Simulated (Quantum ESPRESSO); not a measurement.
## Si under changes of volume

One of the cells (19.981 Å³/atom); the others are scaled copies at fixed shape and fractional positions:

```
Si
1.0
     0.00000    2.71356    2.71356
     2.71356    0.00000    2.71356
     2.71356    2.71356    0.00000
Si
2
Direct
  0.75000 0.75000 0.75000
  0.50000 0.50000 0.50000
```

```yaml
Program: Quantum ESPRESSO 7.5
Functional: PBE
Potentials_or_basis: GBRV 1.5 PBE
Cutoff: 612 eV
Density_cutoff: 4898 eV
k_mesh: 10 × 10 × 10
Occupations: fixed
Spin: no spin polarisation
```

```csv
volume (Å³/atom),energy over the lowest point (meV/atom),pressure (GPa),gap on the mesh (eV)
18.782,?,?,?
19.182,23.67,6.4,0.51
19.581,10.56,4.1,0.55
19.981,2.84,2.1,0.58
20.381,0.00,0.2,0.62
20.780,1.55,-1.4,0.65
21.180,7.05,-2.9,0.68
```

Problem. What does the run at 18.782 Å³/atom give?

Solution. Energy over the lowest point 42.78 meV/atom; pressure 8.9 GPa; gap on the mesh 0.47 eV.

Worked out: A Birch-Murnaghan fit of order 3 (a polynomial in V^(-2/3)) to the other rows has its minimum at 20.43 Å³/atom with B0 = V·E''(V) = 89 GPa and B' = 4.4. It gives 42.85 meV/atom at 18.782 Å³/atom, against the run's 42.78, and -dE/dV = 9.0 GPa, against 8.9. A straight line through the other rows of the gap, of slope 1.72 eV per unit of ln V, extrapolates to 0.48 eV, against the run's 0.47.


A mesh can miss the band edges.

Cost: 7 timed runs behind this (PBE single point; inputs of 2 atoms) took 8.4 to 9 s of wall time each (median 8.8 s), on one thread of Arm Neoverse V2. Launch command: `OMP_NUM_THREADS=1 pw.x -in pw.in > pw.out`. The hosts were shared with other jobs, which can slow a run.
